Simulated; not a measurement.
# Mg3Ti: magnetic states, part 4 of 4

Aim, for Mg3Ti: make a base run at the listed cell, then find which magnetic order is lowest.

DFT PBE, scalar-relativistic, plane waves, PAW.

## Step 9: Start: antiferromagnetic, doubled cell, propagation vector (0, 1/2, 1/2)

input.yaml

```yaml
crystal:
  lattice:
    - [3.067404, 0.0, 0.0]
    - [0.0, 5.049574, 5.474637]
    - [0.0, 0.0, 10.949274]
  atoms:
    - { symbol: Mg, position: [0.0, 0.0, 0.3318725] }
    - { symbol: Mg, position: [0.0, 0.5, 0.9115015] }
    - { symbol: Mg, position: [0.5, 0.5, 0.1729785] }
    - { symbol: Ti, position: [0.5, 0.0, 0.0836475], spin: 1.0 }
    - { symbol: Mg, position: [0.0, 0.0, 0.8318725] }
    - { symbol: Mg, position: [0.0, 0.5, 0.4115015] }
    - { symbol: Mg, position: [0.5, 0.5, 0.6729785] }
    - { symbol: Ti, position: [0.5, 0.0, 0.5836475], spin: -1.0 }
basis:
  ecutwfc: 420
kpoints:
  mp_grid: { grid: [14, 8, 4] }
hamiltonian:
  xc: pbe
scf:
  occupations: { method: gaussian, width: 0.1 }
  lower_state_search: "off"
output:
  forces: true
  stress: true
  eigenvalues: true
  populations: true
magnetization:
  spin_polarized: true
```

On the command line:

```sh
dft run input.yaml --threads 1 --pin off --max-ram 2560MiB --backend cpu --events-out ev --progress --plain --runs-dir out
```

What it wrote:

```text
Warning: RAYON_NUM_THREADS=1 ignored (pool sized by the plan → 1); use --threads N
Engine: dft, aarch64-unknown-linux-gnu
Pseudopotentials: kind: paw
Pseudopotential: Mg, paw, valence charge 10, recommended cutoff 420 eV (normal), Mg.paw
Pseudopotential: Ti, paw, valence charge 12, recommended cutoff 420 eV (normal), Ti.paw
Functional definition: PBE
  parameter kappa = 0.804
  parameter beta = 0.06672455060314922
  exchange = pbe_x(kappa = kappa, mu = beta*pi^2/3)
  correlation = pbe_c(beta = beta)
Crystal: 8 atoms, lattice volume = 169.594 Å³
Basis set: ecut = 420 eV, 3317 PW (Γ), exchange–correlation on 48×100×150 points (8 copies of the dense FFT grid, shifted against one another)
Bands: 52, of which v1, the nominal top of the filled ones, is band 42 counted from 1 (41 counted from 0)
Symmetry: 4 space group operations
Space group: Amm2 (ITA 38), of the structure as read, at distance tolerance 5.5e-5 Å
Magnetic group: BNS 38.193 (UNI 291), of the structure as read, at distance tolerance 5.5e-5 Å
k-points: 104 of 448 (time reversal used)
Non-local potential: Mg, projectors of the file, l = 0: 3, l = 1: 2, l = 2: 1
Non-local potential: Ti, projectors of the file, l = 0: 3, l = 1: 2, l = 2: 3, l = 3: 1
PAW form: soft (Blöchl's): semilocal exchange-correlation on the pseudo side does not see the compensation charge
PAW one-centre angular grid: Mg, 110 points (default); XC on 64 Gauss nodes
PAW one-centre angular grid: Ti, 590 points (default); XC on 64 Gauss nodes
Initial density: superposition of atomic densities (chi_scale 0.1, normalization cell)
Starting moments: Σ|m| = 2 μB on 2 of 8 sites
Starting magnetic order: antiferromagnet; a translation exchanges its spin sublattices: spin-degenerate at every k-point
Initial wavefunctions: pseudopotential atomic-orbital guess
Functional: x = pbe(κ = 0.804, μ = 0.2195149727645171), c = pbe(β = 0.06672455060314922)
the translation (0, 0, 0.5) carries every atom to within crystal.symmetry.tolerance of an atom of its element with the starting moment reversed, but both spin channels are solved: the dense FFT box has an odd point count along it
SCF iter   1: F=—  HF=-16541.726945 eV  |F-HF|=—  |Δ(HF+E_count)|=         —  Δρ=1.81e-2 (↑1.81e-2 ↓1.81e-2)  dr2=7.68e0  dr2_m=1.18e-1  M=-0.000 μB ∫|m|=2.240 μB  β_m=1.00  ethr=3.10e-3  ⟨swp⟩=6.3  Hψ=42080  notcnv=0
preconditioner: auto → Kerker (q_TF=auto, 2.427 Å⁻¹)  [metal: Δε(μ)=0.005 eV  Ē_g=3.463 eV  σ=0.100 eV  W_gap=0.03  n_scr=40 (ndim 8)  ℏωp=12.8 eV  f_vac=0.000  D(μ)=10.37/eV (n_scr^D=110)]
spin=Collinear: Kerker preconditioning applied to the charge; magnetization (m = ρ↑ − ρ↓) channel mixes plain (no charge-response kernel on spin).
SCF iter   2: F=—  HF=-16541.290879 eV  |F-HF|=—  |Δ(HF+E_count)|=   4.36e-1  Δρ=1.04e-2 (↑1.04e-2 ↓1.04e-2)  dr2=2.38e0  dr2_m=1.41e-2  M=0.000 μB ∫|m|=2.453 μB  β_m=1.00  ethr=3.10e-3  ⟨swp⟩=2.4  Hψ=14079  notcnv=0  defer=500
SCF iter   3: F=—  HF=-16540.995298 eV  |F-HF|=—  |Δ(HF+E_count)|=   2.96e-1  Δρ=7.01e-3 (↑7.01e-3 ↓7.01e-3)  dr2=1.07e0  dr2_m=1.03e-2  M=-0.000 μB ∫|m|=2.724 μB  β_m=1.00  ethr=2.84e-3  ⟨swp⟩=2.0  Hψ=11770  notcnv=0  defer=500
SCF iter   4: F=—  HF=-16540.756028 eV  |F-HF|=—  |Δ(HF+E_count)|=   2.39e-1  Δρ=2.74e-3 (↑2.74e-3 ↓2.73e-3)  dr2=2.16e-2  dr2_m=6.12e-3  M=0.000 μB ∫|m|=2.945 μB  β_m=1.00  ethr=1.27e-3  ⟨swp⟩=2.3  Hψ=14167  notcnv=0  defer=498
SCF iter   5: F=—  HF=-16540.760229 eV  |F-HF|=—  |Δ(HF+E_count)|=   4.20e-3  Δρ=1.35e-3 (↑1.34e-3 ↓1.35e-3)  dr2=1.08e-2  dr2_m=1.07e-3  M=-0.000 μB ∫|m|=3.070 μB  β_m=1.00  ethr=2.57e-5  ⟨swp⟩=2.1  Hψ=15841  notcnv=0  defer=475
SCF iter   6: F=—  HF=-16540.761537 eV  |F-HF|=—  |Δ(HF+E_count)|=   1.31e-3  Δρ=7.03e-4 (↑7.03e-4 ↓6.68e-4)  dr2=9.84e-4  dr2_m=3.81e-4  M=0.001 μB ∫|m|=3.140 μB  β_m=0.30  ethr=1.29e-5  ⟨swp⟩=2.0  Hψ=16232  notcnv=0  defer=475
Mixer restart at iter 6: flushing history
spin-set hold released at iteration 6 (site moments contracting): the magnetisation degrees of freedom join the quasi-Newton model from the next iteration; the mixer history was flushed
SCF iter   7: F=—  HF=-16540.763147 eV  |F-HF|=—  |Δ(HF+E_count)|=   1.61e-3  Δρ=6.86e-4 (↑6.25e-4 ↓6.86e-4)  dr2=7.50e-4  dr2_m=4.87e-4  M=-0.001 μB ∫|m|=3.162 μB  β_m=0.65  ethr=1.17e-6  ⟨swp⟩=2.0  Hψ=13572  notcnv=0  defer=475
SCF iter   8: F=—  HF=-16540.765175 eV  |F-HF|=—  |Δ(HF+E_count)|=   2.03e-3  Δρ=5.54e-4 (↑5.54e-4 ↓3.68e-4)  dr2=2.14e-3  dr2_m=1.45e-4  M=0.008 μB ∫|m|=3.194 μB  β_m=0.73  ethr=8.93e-7  ⟨swp⟩=2.0  Hψ=16587  notcnv=0  defer=475
SCF iter   9: F=—  HF=-16540.765741 eV  |F-HF|=—  |Δ(HF+E_count)|=   5.66e-4  Δρ=7.98e-4 (↑6.64e-4 ↓7.98e-4)  dr2=8.75e-3  dr2_m=2.06e-4  M=-0.019 μB ∫|m|=3.227 μB  β_m=0.56  ethr=8.93e-7  ⟨swp⟩=2.0  Hψ=14614  notcnv=0  defer=475  recentre
SCF iter  10: F=—  HF=-16540.765417 eV  |F-HF|=—  |Δ(HF+E_count)|=   3.24e-4  Δρ=4.33e-4 (↑4.33e-4 ↓1.42e-4)  dr2=6.94e-4  dr2_m=1.05e-4  M=0.005 μB ∫|m|=3.227 μB  β_m=0.78  ethr=8.93e-7  ⟨swp⟩=2.0  Hψ=14743  notcnv=0  defer=475
SCF iter  11: F=—  HF=-16540.765547 eV  |F-HF|=—  |Δ(HF+E_count)|=   1.31e-4  Δρ=1.27e-4 (↑1.27e-4 ↓7.00e-5)  dr2=2.83e-5  dr2_m=1.32e-5  M=0.001 μB ∫|m|=3.263 μB  β_m=0.86  ethr=8.26e-7  ⟨swp⟩=2.0  Hψ=12433  notcnv=0  defer=475
SCF iter  12: F=—  HF=-16540.765464 eV  |F-HF|=—  |Δ(HF+E_count)|=   8.33e-5  Δρ=3.07e-5 (↑3.07e-5 ↓2.17e-5)  dr2=2.45e-6  dr2_m=7.75e-7  M=0.000 μB ∫|m|=3.276 μB  β_m=0.93  ethr=3.37e-8  ⟨swp⟩=2.0  Hψ=15170  notcnv=0  defer=502
iter 13 did not close the SCF: its close was put off for a magnetic moment that had not settled (scf_convergence_deferred on its scf_iter line)
SCF iter  13: F=-16540.765465 eV  HF=-16540.765465 eV  |F-HF|=3.55e-8  |Δ(HF+E_count)|=   6.98e-7  Δρ=5.29e-6 (↑4.08e-6 ↓5.29e-6)  dr2=8.27e-8  dr2_m=2.15e-8  M=-0.000 μB ∫|m|=3.279 μB  β_m=0.97  ethr=1.19e-10  ⟨swp⟩=9.9  Hψ=46385  notcnv=0
SCF iter  14: F=-16540.765465 eV  HF=-16540.765465 eV  |F-HF|=6.20e-9  |Δ(HF+E_count)|=   2.18e-8  Δρ=1.58e-6 (↑1.20e-6 ↓1.58e-6)  dr2=9.67e-9  dr2_m=1.29e-9  M=-0.000 μB ∫|m|=3.280 μB  ethr=9.85e-11  ⟨swp⟩=2.0  Hψ=34091  notcnv=0
SCF 1 converged in 14 iterations: F = -16540.765465 eV  dr2 = 9.67e-9
SCF converged after 14 iterations
Magnetization: -0.0000 μB (42.0000 up, 42.0000 down)
Absolute magnetization: 3.2803 μB (∫|ρ↑−ρ↓|, with the PAW one-centre terms)
Spin contamination: 1.2645 ħ² per cell (⟨S²⟩ above its minimum at these occupations)
Per-site moments (μB) at R_I (Å): [(-0.0006993321503963165, 1.26530415), (2.5274248576058475e-7, 1.2493355555680772), (-8.188339062029732e-8, 1.2493355555680772), (1.1257895884316147, 1.26530415), (0.0006996796381313236, 1.26530415), (2.5274248556694227e-7, 1.2493355555680772), (-8.188339072315688e-8, 1.2493355555680772), (-1.125801642670447, 1.26530415)]
Free energy (F): -16540.765465 eV
Harris-Foulkes:  -16540.765465 eV  (|F-HF|=6.20e-9)
Internal energy: -16540.734636 eV  (E = F + TS)
E sigma→0 (E₀):  -16540.750051 eV
Entropy (-TS):   -0.030828 eV (-3.854 meV/atom)
Fermi energy:    7.158015 eV
--- Per-component energies (eV) ---
  E_band       = -2491.693477
  E_kinetic    = 991.012742
  E_local      = -11447.638178  (includes V_loc(G=0)·N_el)
  E_nonlocal   = 593.781689
  E_hartree    = 4171.178154
  E_xc         = -364.445692
  E_vxc        = -462.409582  (∫ρ·V_xc dr)
  E_paw        = -3849.574392  (= ΣΔE_a)
  E_vpaw       = -508.797437  (= ΣTr[D̂ρ^β])
  E_aug_tail   = 0.000225  (compensation charges beyond the density's cutoff)
  E_ewald      = -6635.049184
  E_smearing   = -0.030828  (= −TS)
  E_closure    = -0.000000  (closes the sum)
  Σ components = -16540.765465   (vs F -16540.765465, Δ=0.00e0)
--- Forces (eV/Å), atoms counted from 1 ---
  atom   1  Mg     0.00000000     0.00000000    -0.02528115
  atom   2  Mg    -0.00000000     0.00001943     0.06140828
  atom   3  Mg     0.00000000    -0.00001126     0.04014171
  atom   4  Ti     0.00000000     0.00000000    -0.07625207
  atom   5  Mg     0.00000000     0.00000000    -0.02531761
  atom   6  Mg    -0.00000000    -0.00001943     0.06140828
  atom   7  Mg     0.00000000     0.00001126     0.04014171
  atom   8  Ti     0.00000000     0.00000000    -0.07625423
  max |Σ_I F_I| component: 5.08e-6 eV/Å
--- Stress (GPa, compression-positive) ---
        0.583137       0.000000       0.000000
        0.000000      -0.539179       0.000000
        0.000000       0.000000       0.046322
  P = ⅓ Tr σ = 0.0301 GPa (0.301 kbar)
--- Band table (eV; the first three rows and the last of 208) ---
  k-point 0 ↑: bands = ["-68.5795", "-68.5795", "-68.1800", "-68.1800", "-68.1692", "-68.1691", "-50.2046", "-49.2493", "-35.3383", "-35.3378", "-35.3366", "-35.3365", "-35.3145", "-35.3141", "-34.9606", "-34.9584", "-34.9427", "-34.9404", "-34.9244", "-34.9240", "-34.9229", "-34.9222", "-34.9075", "-34.9049", "-34.8889", "-34.8871", "-26.5098", "-26.5013", "-26.2784", "-25.5642", "-25.5553", "-25.2987", "0.4422", "2.7417", "3.0792", "3.1845", "3.7395", "4.6717", "5.4707", "5.8822", "6.0298", "6.9588", "7.0495", "7.5278", "8.0514", "8.2539", "8.6854", "8.7194", "9.3352", "9.3483", "10.0239", "10.7141"]
  k-point 1 ↑: bands = ["-68.5795", "-68.5795", "-68.1800", "-68.1800", "-68.1692", "-68.1691", "-50.2046", "-49.2492", "-35.3382", "-35.3379", "-35.3366", "-35.3365", "-35.3145", "-35.3142", "-34.9603", "-34.9587", "-34.9424", "-34.9408", "-34.9243", "-34.9241", "-34.9228", "-34.9222", "-34.9071", "-34.9053", "-34.8887", "-34.8873", "-26.5098", "-26.5013", "-26.2784", "-25.5642", "-25.5553", "-25.2987", "0.6171", "1.9636", "3.1838", "3.4414", "4.1407", "4.6597", "4.9260", "6.1513", "6.3722", "6.9721", "7.3450", "7.6457", "8.0877", "8.1776", "8.6855", "8.7191", "9.3347", "9.3475", "9.9478", "10.1013"]
  k-point 2 ↑: bands = ["-68.5795", "-68.5795", "-68.1800", "-68.1800", "-68.1692", "-68.1691", "-50.2046", "-49.2492", "-35.3381", "-35.3380", "-35.3365", "-35.3365", "-35.3144", "-35.3143", "-34.9596", "-34.9593", "-34.9416", "-34.9416", "-34.9243", "-34.9242", "-34.9228", "-34.9223", "-34.9063", "-34.9061", "-34.8883", "-34.8877", "-26.5098", "-26.5013", "-26.2784", "-25.5642", "-25.5553", "-25.2987", "1.0768", "1.2003", "3.5100", "3.5551", "3.9509", "4.1306", "5.7281", "6.1506", "6.6694", "6.8436", "7.3154", "7.8221", "7.9389", "8.2633", "8.6855", "8.7189", "9.3342", "9.3467", "9.9319", "10.3449"]
  k-point 103 ↓: bands = ["-68.5778", "-68.5778", "-68.1783", "-68.1783", "-68.1675", "-68.1674", "-50.1836", "-49.2291", "-35.3630", "-35.3629", "-35.3354", "-35.3352", "-35.3118", "-35.3116", "-34.9579", "-34.9563", "-34.9509", "-34.9507", "-34.9492", "-34.9485", "-34.9406", "-34.9379", "-34.9049", "-34.9023", "-34.8863", "-34.8848", "-26.4886", "-26.4881", "-26.4795", "-25.5419", "-25.5331", "-25.4982", "4.8183", "4.8468", "5.2302", "5.4901", "5.6596", "5.6742", "5.8115", "6.2133", "6.5586", "6.6573", "7.3071", "7.5840", "7.9233", "8.0536", "8.0690", "8.2860", "9.9238", "9.9547", "10.2490", "10.4794"]
--- Löwdin populations: 8 sites ---
  site symbol       q [e]    m [muB]
     0     Mg      9.2857     0.0015
     1     Mg      9.3002     0.0000
     2     Mg      9.3506    -0.0000
     3     Ti     12.4399     1.4633
     4     Mg      9.2857    -0.0015
     5     Mg      9.3002     0.0000
     6     Mg      9.3506    -0.0000
     7     Ti     12.4399    -1.4634
  spilling = 0.038657 (of n_electrons = 84.000000)
```

Run time: 3.4 min. Hardware: 1 thread of Arm Neoverse V2, shared host; peak memory 1.3 GiB.

Read-out: -2067.5938 eV/atom at zero smearing, pressure 0.03 GPa, largest force 0.076 eV/Å and no gap on the mesh. Site moments in spheres: Ti +1.13, Ti -1.13 μB; cell moment 0.00 μB.

## Step 10: Magnetic start: small parallel starting moments

input.yaml

```yaml
crystal:
  lattice:
    - [3.067404, 0.0, 0.0]
    - [0.0, 5.049574, 0.0]
    - [0.0, 0.0, 5.474637]
  atoms:
    - { symbol: Mg, position: [0.0, 0.0, 0.663745] }
    - { symbol: Mg, position: [0.0, 0.5, 0.323003] }
    - { symbol: Mg, position: [0.5, 0.5, 0.845957] }
    - { symbol: Ti, position: [0.5, 0.0, 0.167295], spin: 0.5 }
basis:
  ecutwfc: 420
kpoints:
  mp_grid: { grid: [14, 8, 8] }
hamiltonian:
  xc: pbe
scf:
  occupations: { method: gaussian, width: 0.1 }
  lower_state_search: "off"
output:
  forces: true
  stress: true
  eigenvalues: true
  populations: true
magnetization:
  spin_polarized: true
```

On the command line:

```sh
dft run input.yaml --threads 1 --pin off --max-ram 2560MiB --backend cpu --events-out ev --progress --plain --runs-dir out
```

What it wrote:

```text
[... 49 lines left out ...]
SCF 1 converged in 16 iterations: F = -8270.383507 eV  dr2 = 2.04e-9
SCF converged after 16 iterations
Magnetization: 1.5315 μB (21.7658 up, 20.2342 down)
Absolute magnetization: 1.6580 μB (∫|ρ↑−ρ↓|, with the PAW one-centre terms)
Spin contamination: 0.0372 ħ² per cell (⟨S²⟩ above its minimum at these occupations)
Per-site moments (μB) at R_I (Å): [(0.024324619078228766, 1.26530415), (0.031242929173188598, 1.2493355555680772), (0.006535494180855338, 1.2493355555680772), (1.1058643267659864, 1.26530415)]
Free energy (F): -8270.383507 eV
Harris-Foulkes:  -8270.383507 eV  (|F-HF|=1.40e-9)
Internal energy: -8270.366763 eV  (E = F + TS)
E sigma→0 (E₀):  -8270.375135 eV
Entropy (-TS):   -0.016744 eV (-4.186 meV/atom)
Fermi energy:    7.149745 eV
--- Per-component energies (eV) ---
  E_band       = -1245.768456
  E_kinetic    = 495.503432
  E_local      = -5723.909058  (includes V_loc(G=0)·N_el)
  E_nonlocal   = 296.883028
  E_hartree    = 2085.667429
  E_xc         = -182.216422
  E_vxc        = -231.202406  (∫ρ·V_xc dr)
  E_paw        = -1924.770693  (= ΣΔE_a)
  E_vpaw       = -254.377447  (= ΣTr[D̂ρ^β])
  E_aug_tail   = 0.000113  (compensation charges beyond the density's cutoff)
  E_ewald      = -3317.524592
  E_smearing   = -0.016744  (= −TS)
  E_closure    = -0.000000  (closes the sum)
  Σ components = -8270.383507   (vs F -8270.383507, Δ=0.00e0)
--- Forces (eV/Å), atoms counted from 1 ---
  atom   1  Mg     0.00000000     0.00000000    -0.03577455
  atom   2  Mg     0.00000000     0.00000000     0.03364724
  atom   3  Mg     0.00000000     0.00000000     0.06060820
  atom   4  Ti     0.00000000     0.00000000    -0.05848443
  max |Σ_I F_I| component: 3.54e-6 eV/Å
--- Stress (GPa, compression-positive) ---
       -0.019731       0.000000       0.000000
        0.000000      -0.035800       0.000000
        0.000000       0.000000       0.071002
  P = ⅓ Tr σ = 0.0052 GPa (0.052 kbar)
--- Band table (eV; the first three rows and the last of 400) ---
  k-point 0 ↑: bands = ["-68.5986", "-68.1684", "-68.1605", "-50.1925", "-35.3551", "-35.3548", "-35.3364", "-34.9397", "-34.9359", "-34.9211", "-34.9038", "-34.8909", "-34.8901", "-26.4898", "-26.4828", "-26.2790", "0.3562", "4.5296", "5.3585", "5.5586", "5.9244", "6.8310", "7.2444", "8.6832", "8.7298", "9.6102"]
  k-point 1 ↑: bands = ["-68.5986", "-68.1684", "-68.1605", "-50.1925", "-35.3550", "-35.3548", "-35.3364", "-34.9397", "-34.9359", "-34.9211", "-34.9038", "-34.8909", "-34.8901", "-26.4899", "-26.4828", "-26.2790", "0.4375", "3.9733", "5.3914", "5.9077", "5.9666", "6.8850", "7.4446", "8.6837", "8.7272", "9.5664"]
  k-point 2 ↑: bands = ["-68.5986", "-68.1684", "-68.1605", "-50.1925", "-35.3548", "-35.3548", "-35.3364", "-34.9397", "-34.9361", "-34.9211", "-34.9039", "-34.8909", "-34.8901", "-26.4901", "-26.4828", "-26.2790", "0.6797", "3.1210", "5.5177", "5.8718", "6.3339", "7.0220", "7.8252", "8.6848", "8.7211", "9.6596"]
  k-point 199 ↓: bands = ["-68.5970", "-68.1642", "-68.1551", "-49.2365", "-35.3853", "-35.3539", "-35.3291", "-34.9436", "-34.9433", "-34.9322", "-34.9275", "-34.8852", "-34.8733", "-25.5523", "-25.5340", "-25.5105", "5.6875", "5.9011", "6.4359", "6.4450", "6.7619", "6.8794", "7.7334", "7.7706", "8.6216", "9.6022"]
--- Löwdin populations: 4 sites ---
  site symbol       q [e]    m [muB]
     0     Mg      9.2843    -0.0206
     1     Mg      9.3009    -0.0178
     2     Mg      9.3476    -0.0174
     3     Ti     12.4482     1.4174
  spilling = 0.038545 (of n_electrons = 42.000000)
```

Wall time 2 min (1 thread of Arm Neoverse V2, shared host); peak memory 0.88 GiB.

Result: -2067.5938 eV/atom at zero smearing, pressure 0.01 GPa, largest force 0.061 eV/Å and no gap on the mesh. Site moments in spheres: Ti +1.11 μB; cell moment 1.53 μB.

## Step 11: Which state is lowest

All runs keep the base geometry. A propagation vector, in units of the reciprocal vectors, doubles the cell. Energies are extrapolated to zero smearing. Site moments are spin moments in atom-centred spheres that scale with the neighbour distance.

| start | ends | energy above the lowest (meV/atom) | site moments (μB) | gap on the mesh (eV) | pressure (GPa) | CPU time |
| --- | --- | --- | --- | --- | --- | --- |
| ferromagnetic | ferromagnetic | 0.00 | Ti +1.11 | metal | 0.0 | 1.7 min |
| large parallel starting moments | ferromagnetic | 0.00 | Ti +1.11 | metal | 0.0 | 2 min |
| small parallel starting moments | ferromagnetic | 0.00 | Ti +1.11 | metal | 0.0 | 2 min |
| antiferromagnetic, doubled cell, propagation vector (0, 1/2, 1/2) | antiferromagnetic | 0.03 | Ti +1.13, Ti -1.13 | metal | 0.0 | 3.4 min |
| antiferromagnetic, doubled cell, propagation vector (0, 1/2, 0) | antiferromagnetic | 4.19 | Ti +1.03, Ti -1.03 | metal | 0.0 | 1.8 min |
| antiferromagnetic, doubled cell, propagation vector (0, 0, 1/2) | antiferromagnetic | 6.14 | Ti +1.03, Ti -1.03 | metal | 0.0 | 4.5 min |
| no spin | non-magnetic (imposed) | 21.7 | none | metal | -0.5 | 25 s |

## Step 12: Results

This closing draws on all 4 parts.

| quantity | value |
| --- | --- |
| base run | pressure 0.0 GPa, largest force 0.06 eV/Å, no gap on the mesh |
| lowest state | ferromagnetic; moments Ti +1.11 μB; metal |

**Reading.** Lowest: the ferromagnetic state (site moments Ti +1.11 μB); the best antiferromagnetic state lies 0.03 meV/atom higher, too close to call on this mesh. Only these starts were tried, so a lower state is not ruled out.
